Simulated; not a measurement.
# C10H18: a spread of methods and bases

Aim: run C10H18 under a spread of inputs, and see what each costs and gives.

Program: an electronic-structure code, Gaussian basis. Level of theory: the settings change from run to run. These are calculated values, not measurements.

### 1 The molecule

An earlier PBE0-D4 in a triple-zeta def2 set relaxation fixed the geometry.

SMILES `C1CC[C@H]2CCCC[C@H]2C1`, 28 atoms, charge 0, spin multiplicity 1.

Atoms are counted from 1 here; the program's logs count them from 0.

Bond lengths: C1–C2 1.532 Å, C1–C10 1.520 Å, C1–H11 1.093 Å, C1–H12 1.095 Å, C2–C3 1.537 Å, C2–H13 1.094 Å, C2–H14 1.094 Å, C3–C4 1.524 Å, C3–H15 1.095 Å, C3–H16 1.094 Å, C4–C5 1.526 Å, C4–C9 1.540 Å, C4–H17 1.097 Å, C5–C6 1.521 Å, C5–H18 1.095 Å, C5–H19 1.097 Å, C6–C7 1.520 Å, C6–H20 1.097 Å and more. Angles: C2–C1–C10 110.7°, C2–C1–H11 110.0°, C2–C1–H12 110.1°, C10–C1–H11 110.5°, C10–C1–H12 109.4°, H11–C1–H12 106.0°, C1–C2–C3 112.1°, C1–C2–H13 109.3°, C1–C2–H14 109.5°, C3–C2–H13 109.9°, C3–C2–H14 109.6°, H13–C2–H14 106.2°, C2–C3–C4 110.3°, C2–C3–H15 110.1°, C2–C3–H16 110.3°, C4–C3–H15 109.7°, C4–C3–H16 110.4°, H15–C3–H16 106.0° and more.

Coordinates:

```
C     2.52600    0.02434    0.54586
C     1.95090    1.43579    0.70206
C     0.42466    1.46151    0.52147
C    -0.17367    0.10562    0.87702
C    -1.68850    0.10948    1.06484
C    -2.46801    0.17955   -0.23885
C    -2.06311   -0.96583   -1.15258
C    -0.56962   -0.91418   -1.42479
C     0.28104   -0.94132   -0.15659
C     1.76643   -0.75184   -0.51711
H     3.58882    0.07903    0.29479
H     2.46889   -0.51326    1.49824
H     2.21597    1.82765    1.68870
H     2.41851    2.10421   -0.02738
H     0.17273    1.71559   -0.51325
H    -0.01735    2.24799    1.14043
H     0.25615   -0.18000    1.84525
H    -1.96826    0.93548    1.72739
H    -1.97667   -0.81318    1.58454
H    -2.27428    1.13326   -0.74453
H    -3.54224    0.15037   -0.03322
H    -2.62016   -0.92739   -2.09359
H    -2.32095   -1.91934   -0.67403
H    -0.34724    0.00608   -1.98046
H    -0.26294   -1.73940   -2.07659
H     0.15256   -1.92838    0.30709
H     1.83492   -0.19945   -1.46270
H     2.23544   -1.72238   -0.70200
```

### 2 PBE0-DH/def2-TZVP

Set apart from the defaults: atoms shaken by 0.15 Å, a point charge of 1.00 e beside it.

in.yaml reads:

```yaml
crystal:
  periodic: [false, false, false]
  atoms:
    - {symbol: C, position_ang: [2.777544, -0.052434, 0.494999]}
    - {symbol: C, position_ang: [2.096691, 1.315488, 0.712113]}
    - {symbol: C, position_ang: [0.267194, 1.326434, 0.515966]}
    - {symbol: C, position_ang: [-0.180285, 0.087348, 0.809303]}
    - {symbol: C, position_ang: [-1.629018, 0.011745, 1.231949]}
    - {symbol: C, position_ang: [-2.485281, 0.458336, -0.442776]}
    - {symbol: C, position_ang: [-2.098976, -0.984024, -1.258719]}
    - {symbol: C, position_ang: [-0.567981, -1.021098, -1.393608]}
    - {symbol: C, position_ang: [0.344932, -0.861124, -0.371798]}
    - {symbol: C, position_ang: [1.731836, -0.704890, -0.589977]}
    - {symbol: H, position_ang: [3.654835, 0.001737, -0.101568]}
    - {symbol: H, position_ang: [2.371893, -0.485766, 1.200434]}
    - {symbol: H, position_ang: [2.276755, 1.790449, 1.963983]}
    - {symbol: H, position_ang: [2.169875, 2.325780, -0.101957]}
    - {symbol: H, position_ang: [0.397887, 1.887803, -0.393537]}
    - {symbol: H, position_ang: [-0.062483, 2.064028, 1.190107]}
    - {symbol: H, position_ang: [0.258548, -0.254582, 1.926509]}
    - {symbol: H, position_ang: [-1.671327, 0.930435, 1.652252]}
    - {symbol: H, position_ang: [-1.842927, -1.034426, 1.789570]}
    - {symbol: H, position_ang: [-2.457314, 0.942938, -0.603520]}
    - {symbol: H, position_ang: [-3.638539, 0.094359, 0.035478]}
    - {symbol: H, position_ang: [-2.548692, -0.660463, -1.986667]}
    - {symbol: H, position_ang: [-2.392046, -2.014216, -0.822697]}
    - {symbol: H, position_ang: [-0.374521, -0.014188, -1.992438]}
    - {symbol: H, position_ang: [-0.243724, -1.746585, -1.836858]}
    - {symbol: H, position_ang: [0.245824, -1.672209, 0.376872]}
    - {symbol: H, position_ang: [1.912959, -0.323207, -1.399964]}
    - {symbol: H, position_ang: [2.199837, -1.705448, -0.842754]}
basis:
  gaussian: {orbitals: def2-TZVP, point_charges: [{charge: 1.00, position_ang: [6.714, -0.381, 0.716]}]}
hamiltonian: {xc: {name: PBE0-DH}}
output: {forces: true}
```

On the command line:

```console
dft run in.yaml --threads 4 --pin off --events-out ev --progress --plain --max-ram 66560MiB --backend cuda --devices 0, --max-vram 37GiB
```

Output (excerpt; [...] marks lines left out):

```text
Functional definition: PBE0-DH
  name "PBE0-DH"
  cite "Brémond & Adamo, J. Chem. Phys. 135, 024106 (2011) doi:10.1063/1.3604569"
  cite "Perdew, Burke & Ernzerhof, Phys. Rev. Lett. 77, 3865 (1996) doi:10.1103/PhysRevLett.77.3865"
[...]
2890 factors; integrals over basis functions are off by at most 1.1e-3 eV
[...]
mean field -10611.78014662 eV, -389.9757274654 hartree, gradient 3.8e-6 eV, S^2 0.000000; 0 other end points of the search recorded, 0 dependent functions left out
10 core orbitals not correlated: weight in the atoms' cores, before any rotation towards them, 1.000 or more for the frozen orbitals, at most 0.000 for the correlated occupied ones
reference -10611.78017585 eV, -389.9757285394 hartree; 29, 29 occupied and 379, 379 virtual orbitals, 2890 factors
second order -57.83510421 eV of doubles, -0.00000000 eV of singles
[...]
Total energy: -10619.00956387 eV, -390.2414036491 hartree
Atom 0 at     2.777544    -0.052434     0.494999 Å, force    -3.135282     5.919054    -8.963335 eV/Å
Atom 1 at     2.096691     1.315488     0.712113 Å, force    -2.020412     5.423794     1.611772 eV/Å
Atom 2 at     0.267194     1.326434     0.515966 Å, force     6.433866     5.398841     0.392169 eV/Å
Atom 3 at    -0.180285     0.087348     0.809303 Å, force    -0.427319    -5.640673     1.957209 eV/Å
Atom 4 at    -1.629018     0.011745     1.231949 Å, force    -0.022180    -2.213905    -5.221382 eV/Å
[...]
Atom 12 at     2.276755     1.790449     1.963983 Å, force    -0.318752    -1.439679    -4.059904 eV/Å
Atom 13 at     2.169875     2.325780    -0.101957 Å, force     1.140370    -3.297736     2.538644 eV/Å
Atom 14 at     0.397887     1.887803    -0.393537 Å, force    -1.438915    -1.029647    -1.173512 eV/Å
Atom 15 at    -0.062483     2.064028     1.190107 Å, force    -0.172235     1.175412     1.175161 eV/Å
Atom 16 at     0.258548    -0.254582     1.926509 Å, force    -0.063725     0.711302    -2.825944 eV/Å
Atom 17 at    -1.671327     0.930435     1.652252 Å, force    -1.323528     2.174314     2.768844 eV/Å
Atom 18 at    -1.842927    -1.034426     1.789570 Å, force    -0.323830     2.963107    -1.594436 eV/Å
Atom 19 at    -2.457314     0.942938    -0.603520 Å, force     9.570443   146.328968   -49.309798 eV/Å
Atom 20 at    -3.638539     0.094359     0.035478 Å, force     3.409569     1.928851    -2.016043 eV/Å
Atom 21 at    -2.548692    -0.660463    -1.986667 Å, force    -4.327125     1.521823    -9.070235 eV/Å
Atom 22 at    -2.392046    -2.014216    -0.822697 Å, force    -0.498303     2.336531    -0.332939 eV/Å
Atom 23 at    -0.374521    -0.014188    -1.992438 Å, force    -0.232330    -2.066841     0.066780 eV/Å
Atom 24 at    -0.243724    -1.746585    -1.836858 Å, force     2.950920    -8.174221    -6.225850 eV/Å
Atom 25 at     0.245824    -1.672209     0.376872 Å, force     0.186761    -1.243751    -1.044515 eV/Å
Atom 26 at     1.912959    -0.323207    -1.399964 Å, force     1.706674     5.204174    -8.924085 eV/Å
Atom 27 at     2.199837    -1.705448    -0.842754 Å, force    -0.530925     0.421719     0.642587 eV/Å
Dipole moment:    -0.543014    -0.108815    -0.134893 e Å
```

Run time: 17 s. Hardware: 1 × H100 (card shared with other runs) with 4 threads of AMD EPYC 7R13, shared host; peak host memory 3 GiB.

Largest force 164.611 eV/Å, dipole 2.74 D.

### 3 r2SCAN50/x2c-TZVPPall

in.yaml reads:

```yaml
crystal:
  periodic: [false, false, false]
  atoms:
    - {symbol: C, position_ang: [2.526003, 0.024344, 0.545864]}
    - {symbol: C, position_ang: [1.950895, 1.435794, 0.702059]}
    - {symbol: C, position_ang: [0.424659, 1.461507, 0.521474]}
    - {symbol: C, position_ang: [-0.173665, 0.105625, 0.877017]}
    - {symbol: C, position_ang: [-1.688500, 0.109484, 1.064838]}
    - {symbol: C, position_ang: [-2.468015, 0.179554, -0.238853]}
    - {symbol: C, position_ang: [-2.063114, -0.965835, -1.152578]}
    - {symbol: C, position_ang: [-0.569621, -0.914176, -1.424794]}
    - {symbol: C, position_ang: [0.281045, -0.941317, -0.156588]}
    - {symbol: C, position_ang: [1.766433, -0.751845, -0.517106]}
    - {symbol: H, position_ang: [3.588823, 0.079026, 0.294787]}
    - {symbol: H, position_ang: [2.468893, -0.513265, 1.498244]}
    - {symbol: H, position_ang: [2.215969, 1.827646, 1.688696]}
    - {symbol: H, position_ang: [2.418513, 2.104211, -0.027376]}
    - {symbol: H, position_ang: [0.172735, 1.715588, -0.513251]}
    - {symbol: H, position_ang: [-0.017353, 2.247988, 1.140430]}
    - {symbol: H, position_ang: [0.256154, -0.180003, 1.845253]}
    - {symbol: H, position_ang: [-1.968263, 0.935484, 1.727386]}
    - {symbol: H, position_ang: [-1.976668, -0.813184, 1.584536]}
    - {symbol: H, position_ang: [-2.274282, 1.133261, -0.744529]}
    - {symbol: H, position_ang: [-3.542242, 0.150372, -0.033223]}
    - {symbol: H, position_ang: [-2.620160, -0.927387, -2.093589]}
    - {symbol: H, position_ang: [-2.320954, -1.919337, -0.674027]}
    - {symbol: H, position_ang: [-0.347242, 0.006076, -1.980460]}
    - {symbol: H, position_ang: [-0.262945, -1.739395, -2.076593]}
    - {symbol: H, position_ang: [0.152556, -1.928380, 0.307094]}
    - {symbol: H, position_ang: [1.834921, -0.199454, -1.462698]}
    - {symbol: H, position_ang: [2.235437, -1.722378, -0.701996]}
basis:
  gaussian: {orbitals: x2c-TZVPPall}
hamiltonian: {xc: {name: r2SCAN50}}
```

The command is unchanged.

Output (excerpt; [...] marks lines left out):

```text
Functional definition: r2SCAN50
  name "r2SCAN50"
  cite "Bursch, Neugebauer, Ehlert & Grimme, J. Chem. Phys. 156, 134105 (2022) doi:10.1063/5.0086040"
  cite "Furness, Kaplan, Ning, Perdew & Sun, J. Phys. Chem. Lett. 11, 8208 (2020) doi:10.1021/acs.jpclett.0c02405"
  cite "Furness, Kaplan, Ning, Perdew & Sun, J. Phys. Chem. Lett. 11, 9248 (2020) doi:10.1021/acs.jpclett.0c03077"
  parent r2scan
[...]
3272 factors; their error is unknown
[...]
mean field -10664.72139044 eV, -391.9212822909 hartree, gradient 3.0e-5 eV, S^2 0.000000; 0 other end points of the search recorded, 0 dependent functions left out
reference -10664.72140041 eV, -391.9212826572 hartree; 39, 39 occupied and 523, 523 virtual orbitals, 3272 factors
Total energy: -10664.72140041 eV, -391.9212826572 hartree
Relativity: scalar
```

Run time: 7.5 s. Hardware: 1 × H100 (card shared with other runs) with 4 threads of AMD EPYC 7R13, shared host.

### 4 r2SCAN/6-31G

Set apart from the defaults: charge +1, multiplicity 2, atoms shaken by 0.08 Å, D3(BJ) with three-body dispersion.

in.yaml reads:

```yaml
crystal:
  periodic: [false, false, false]
  atoms:
    - {symbol: C, position_ang: [2.372704, -0.005270, 0.701630]}
    - {symbol: C, position_ang: [2.024673, 1.491075, 0.678171]}
    - {symbol: C, position_ang: [0.508004, 1.518001, 0.444973]}
    - {symbol: C, position_ang: [-0.182369, 0.119565, 0.919887]}
    - {symbol: C, position_ang: [-1.953585, 0.183781, 1.019510]}
    - {symbol: C, position_ang: [-2.451991, 0.134285, -0.257162]}
    - {symbol: C, position_ang: [-2.106847, -0.942207, -1.094636]}
    - {symbol: C, position_ang: [-0.536066, -0.809667, -1.542777]}
    - {symbol: C, position_ang: [0.385602, -0.940598, -0.175445]}
    - {symbol: C, position_ang: [1.709432, -0.747364, -0.514292]}
    - {symbol: H, position_ang: [3.684896, 0.148898, 0.364154]}
    - {symbol: H, position_ang: [2.314386, -0.433181, 1.517893]}
    - {symbol: H, position_ang: [2.284309, 1.934204, 1.620959]}
    - {symbol: H, position_ang: [2.480631, 2.251182, 0.085697]}
    - {symbol: H, position_ang: [0.234063, 1.745499, -0.389623]}
    - {symbol: H, position_ang: [0.003443, 2.173056, 1.167962]}
    - {symbol: H, position_ang: [0.178233, -0.215288, 1.798031]}
    - {symbol: H, position_ang: [-1.893589, 0.918243, 1.685672]}
    - {symbol: H, position_ang: [-2.108039, -0.841366, 1.583721]}
    - {symbol: H, position_ang: [-2.334721, 1.188421, -0.759823]}
    - {symbol: H, position_ang: [-3.485421, 0.174556, 0.038180]}
    - {symbol: H, position_ang: [-2.697110, -0.878000, -2.153404]}
    - {symbol: H, position_ang: [-2.290678, -1.944872, -0.563590]}
    - {symbol: H, position_ang: [-0.372763, -0.011725, -2.217726]}
    - {symbol: H, position_ang: [-0.453799, -1.624498, -2.114197]}
    - {symbol: H, position_ang: [0.188882, -1.885262, 0.277983]}
    - {symbol: H, position_ang: [1.870254, -0.197999, -1.478328]}
    - {symbol: H, position_ang: [2.334721, -1.640333, -0.726792]}
basis:
  gaussian: {orbitals: 6-31G}
total_charge: 1
magnetization: {spin_polarized: true, initial_magnetization: 1}
hamiltonian: {xc: {name: r2SCAN}, dispersion: d3bjatm}
```

On the command line:

```console
dft run in.yaml --threads 4 --pin off --events-out ev --progress --plain --max-ram 66560MiB --backend cpu
```

Output (excerpt; [...] marks lines left out):

```text
Functional definition: r2SCAN
  name "r2SCAN"
  cite "Furness, Kaplan, Ning, Perdew & Sun, J. Phys. Chem. Lett. 11, 8208 (2020) doi:10.1021/acs.jpclett.0c02405"
  cite "Furness, Kaplan, Ning, Perdew & Sun, J. Phys. Chem. Lett. 11, 9248 (2020) doi:10.1021/acs.jpclett.0c03077"
  parent r2scan
[...]
1846 factors; integrals over basis functions are off by at most 1.7e-4 eV
[...]
mean field -10639.88383186 eV, -391.0085188487 hartree, gradient 2.9e-5 eV, S^2 0.751739; 5 other end points of the search recorded, 0 dependent functions left out
reference -10639.88384217 eV, -391.0085192276 hartree; 39, 38 occupied and 87, 88 virtual orbitals, 1846 factors
Total energy: -10640.13680875 eV, -391.0178155776 hartree
```

It took 17 s on 4 threads of AMD EPYC 7R13, shared host.

⟨S²⟩ 0.752.

### 5 PBE0/def2-SVP

This run has atoms shaken by 0.08 Å, density fitting with def2-universal-jkfit, D3(BJ) dispersion, high accuracy.

in.yaml reads:

```yaml
crystal:
  periodic: [false, false, false]
  atoms:
    - {symbol: C, position_ang: [2.453765, 0.076788, 0.556010]}
    - {symbol: C, position_ang: [1.937993, 1.389309, 0.567496]}
    - {symbol: C, position_ang: [0.421600, 1.431345, 0.330832]}
    - {symbol: C, position_ang: [-0.167808, 0.194647, 1.002470]}
    - {symbol: C, position_ang: [-1.589208, 0.086481, 1.145972]}
    - {symbol: C, position_ang: [-2.449994, 0.261207, -0.268005]}
    - {symbol: C, position_ang: [-2.002070, -0.956428, -1.159683]}
    - {symbol: C, position_ang: [-0.588696, -0.915401, -1.476911]}
    - {symbol: C, position_ang: [0.140039, -0.898762, -0.162876]}
    - {symbol: C, position_ang: [1.806223, -0.795288, -0.429183]}
    - {symbol: H, position_ang: [3.582371, 0.085896, 0.288986]}
    - {symbol: H, position_ang: [2.496624, -0.465150, 1.547770]}
    - {symbol: H, position_ang: [2.242280, 1.883687, 1.667021]}
    - {symbol: H, position_ang: [2.325467, 2.226345, 0.015492]}
    - {symbol: H, position_ang: [0.216459, 1.700639, -0.550288]}
    - {symbol: H, position_ang: [0.028438, 2.258783, 1.151217]}
    - {symbol: H, position_ang: [0.223628, -0.293076, 1.763759]}
    - {symbol: H, position_ang: [-1.939575, 0.969971, 1.666535]}
    - {symbol: H, position_ang: [-1.975522, -0.797478, 1.593749]}
    - {symbol: H, position_ang: [-2.189765, 1.203535, -0.797878]}
    - {symbol: H, position_ang: [-3.559808, 0.206710, -0.068905]}
    - {symbol: H, position_ang: [-2.762871, -0.906470, -2.016805]}
    - {symbol: H, position_ang: [-2.370679, -1.912017, -0.735130]}
    - {symbol: H, position_ang: [-0.286063, -0.085468, -1.975071]}
    - {symbol: H, position_ang: [-0.278735, -1.853822, -1.914124]}
    - {symbol: H, position_ang: [0.285076, -1.891132, 0.203380]}
    - {symbol: H, position_ang: [1.828220, -0.256692, -1.473863]}
    - {symbol: H, position_ang: [2.168895, -1.851565, -0.651358]}
basis:
  gaussian: {orbitals: def2-SVP, fitting: {mean_field: def2-universal-jkfit}}
hamiltonian: {xc: {name: PBE0}, dispersion: d3bj}
accuracy: high
output: {forces: true}
```

Same command.

Output (excerpt; [...] marks lines left out):

```text
Functional definition: PBE0
  name "PBE0"
  cite "Adamo & Barone, J. Chem. Phys. 110, 6158 (1999) doi:10.1063/1.478522"
  cite "Perdew, Burke & Ernzerhof, Phys. Rev. Lett. 77, 3865 (1996) doi:10.1103/PhysRevLett.77.3865"
  parent pbe
[...]
1074 factors; integrals over basis functions are off by at most 2.7e-1 eV
[...]
mean field -10639.52919832 eV, -390.9954863062 hartree, gradient 8.2e-8 eV, S^2 0.000000; 0 other end points of the search recorded, 0 dependent functions left out
[...]
reference -10639.52920216 eV, -390.9954864475 hartree; 39, 39 occupied and 191, 191 virtual orbitals, 1074 factors
Total energy: -10640.26274353 eV, -391.0224435954 hartree
Atom 0 at     2.453765     0.076788     0.556010 Å, force     5.174265    -3.934494     0.113745 eV/Å
Atom 1 at     1.937993     1.389309     0.567496 Å, force    -1.472568     4.851039     4.137023 eV/Å
[...]
Atom 18 at    -1.975522    -0.797478     1.593749 Å, force    -0.117001    -1.102729     0.735552 eV/Å
Atom 19 at    -2.189765     1.203535    -0.797878 Å, force    -0.181757    -0.201708     0.350688 eV/Å
Atom 20 at    -3.559808     0.206710    -0.068905 Å, force     0.974995     0.209516    -0.051370 eV/Å
Atom 21 at    -2.762871    -0.906470    -2.016805 Å, force     1.346982     0.002687     0.099981 eV/Å
Atom 22 at    -2.370679    -1.912017    -0.735130 Å, force     0.627847     0.137220     0.520071 eV/Å
Atom 23 at    -0.286063    -0.085468    -1.975071 Å, force     0.802313     2.816165    -2.425624 eV/Å
Atom 24 at    -0.278735    -1.853822    -1.914124 Å, force     0.322906    -0.235143    -0.981576 eV/Å
Atom 25 at     0.285076    -1.891132     0.203380 Å, force    -1.370941    -1.235502     1.038865 eV/Å
Atom 26 at     1.828220    -0.256692    -1.473863 Å, force     0.421816    -0.823703     1.476040 eV/Å
Atom 27 at     2.168895    -1.851565    -0.651358 Å, force     0.062008     1.211399     0.682471 eV/Å
Dipole moment:     0.033289    -0.039342     0.017668 e Å
```

It took 11 s on 4 threads of AMD EPYC 7R13, shared host.

Largest force 13.591 eV/Å, dipole 0.26 D.

### 6 r2SCAN50/6-31++G**

Set apart from the defaults: unrestricted orbitals, finite nuclei, D4 dispersion, relativity set to none, high accuracy.

in.yaml reads:

```yaml
crystal:
  periodic: [false, false, false]
  atoms:
    - {symbol: C, position_ang: [2.526003, 0.024344, 0.545864]}
    - {symbol: C, position_ang: [1.950895, 1.435794, 0.702059]}
    - {symbol: C, position_ang: [0.424659, 1.461507, 0.521474]}
    - {symbol: C, position_ang: [-0.173665, 0.105625, 0.877017]}
    - {symbol: C, position_ang: [-1.688500, 0.109484, 1.064838]}
    - {symbol: C, position_ang: [-2.468015, 0.179554, -0.238853]}
    - {symbol: C, position_ang: [-2.063114, -0.965835, -1.152578]}
    - {symbol: C, position_ang: [-0.569621, -0.914176, -1.424794]}
    - {symbol: C, position_ang: [0.281045, -0.941317, -0.156588]}
    - {symbol: C, position_ang: [1.766433, -0.751845, -0.517106]}
    - {symbol: H, position_ang: [3.588823, 0.079026, 0.294787]}
    - {symbol: H, position_ang: [2.468893, -0.513265, 1.498244]}
    - {symbol: H, position_ang: [2.215969, 1.827646, 1.688696]}
    - {symbol: H, position_ang: [2.418513, 2.104211, -0.027376]}
    - {symbol: H, position_ang: [0.172735, 1.715588, -0.513251]}
    - {symbol: H, position_ang: [-0.017353, 2.247988, 1.140430]}
    - {symbol: H, position_ang: [0.256154, -0.180003, 1.845253]}
    - {symbol: H, position_ang: [-1.968263, 0.935484, 1.727386]}
    - {symbol: H, position_ang: [-1.976668, -0.813184, 1.584536]}
    - {symbol: H, position_ang: [-2.274282, 1.133261, -0.744529]}
    - {symbol: H, position_ang: [-3.542242, 0.150372, -0.033223]}
    - {symbol: H, position_ang: [-2.620160, -0.927387, -2.093589]}
    - {symbol: H, position_ang: [-2.320954, -1.919337, -0.674027]}
    - {symbol: H, position_ang: [-0.347242, 0.006076, -1.980460]}
    - {symbol: H, position_ang: [-0.262945, -1.739395, -2.076593]}
    - {symbol: H, position_ang: [0.152556, -1.928380, 0.307094]}
    - {symbol: H, position_ang: [1.834921, -0.199454, -1.462698]}
    - {symbol: H, position_ang: [2.235437, -1.722378, -0.701996]}
basis:
  gaussian: {orbitals: "6-31++G**", nuclear_model: gaussian}
magnetization: {spin_polarized: true, initial_magnetization: 0}
hamiltonian: {xc: {name: r2SCAN50}, dispersion: d4, pseudopotentials: {relativity: none}}
accuracy: high
output: {forces: true}
```

On the command line:

```console
dft run in.yaml --threads 4 --pin off --events-out ev --progress --plain --max-ram 66560MiB --backend cuda --devices 0, --max-vram 37GiB
```

Output (excerpt; [...] marks lines left out):

```text
Functional definition: r2SCAN50
  name "r2SCAN50"
  cite "Bursch, Neugebauer, Ehlert & Grimme, J. Chem. Phys. 156, 134105 (2022) doi:10.1063/5.0086040"
  cite "Furness, Kaplan, Ning, Perdew & Sun, J. Phys. Chem. Lett. 11, 8208 (2020) doi:10.1021/acs.jpclett.0c02405"
  cite "Furness, Kaplan, Ning, Perdew & Sun, J. Phys. Chem. Lett. 11, 9248 (2020) doi:10.1021/acs.jpclett.0c03077"
  parent r2scan
[...]
6765 factors; integrals over basis functions are off by at most 1.5e-8 eV
[...]
mean field -10657.74194820 eV, -391.6647925196 hartree, gradient 2.9e-8 eV, S^2 0.000000; 0 other end points of the search recorded, 0 dependent functions left out
[...]
reference -10657.74195742 eV, -391.6647928582 hartree; 39, 39 occupied and 259, 259 virtual orbitals, 6765 factors
Total energy: -10658.02847812 eV, -391.6753222999 hartree
[...]
Atom 18 at    -1.976668    -0.813184     1.584536 Å, force     0.063401     0.182587    -0.115258 eV/Å
Atom 19 at    -2.274282     1.133261    -0.744529 Å, force    -0.029120    -0.192217     0.100627 eV/Å
Atom 20 at    -3.542242     0.150372    -0.033223 Å, force     0.223975    -0.002362    -0.038999 eV/Å
Atom 21 at    -2.620160    -0.927387    -2.093589 Å, force     0.120804    -0.000636     0.193836 eV/Å
Atom 22 at    -2.320954    -1.919337    -0.674027 Å, force     0.058198     0.197309    -0.089341 eV/Å
Atom 23 at    -0.347242     0.006076    -1.980460 Å, force    -0.056622    -0.178914     0.115123 eV/Å
Atom 24 at    -0.262945    -1.739395    -2.076593 Å, force    -0.062147     0.160731     0.136733 eV/Å
Atom 25 at     0.152556    -1.928380     0.307094 Å, force     0.018249     0.189853    -0.088370 eV/Å
Atom 26 at     1.834921    -0.199454    -1.462698 Å, force    -0.009091    -0.095026     0.194204 eV/Å
Atom 27 at     2.235437    -1.722378    -0.701996 Å, force    -0.095545     0.196032     0.042463 eV/Å
Dipole moment:     0.007614    -0.013576     0.014512 e Å
```

It took 22 s on 1 × H100 (card shared with other runs) with 4 threads of AMD EPYC 7R13, shared host; peak host memory 2 GiB.

Largest force 0.228 eV/Å, dipole 0.10 D, ⟨S²⟩ 0.000.

(Part 1 of 2 ends here.)
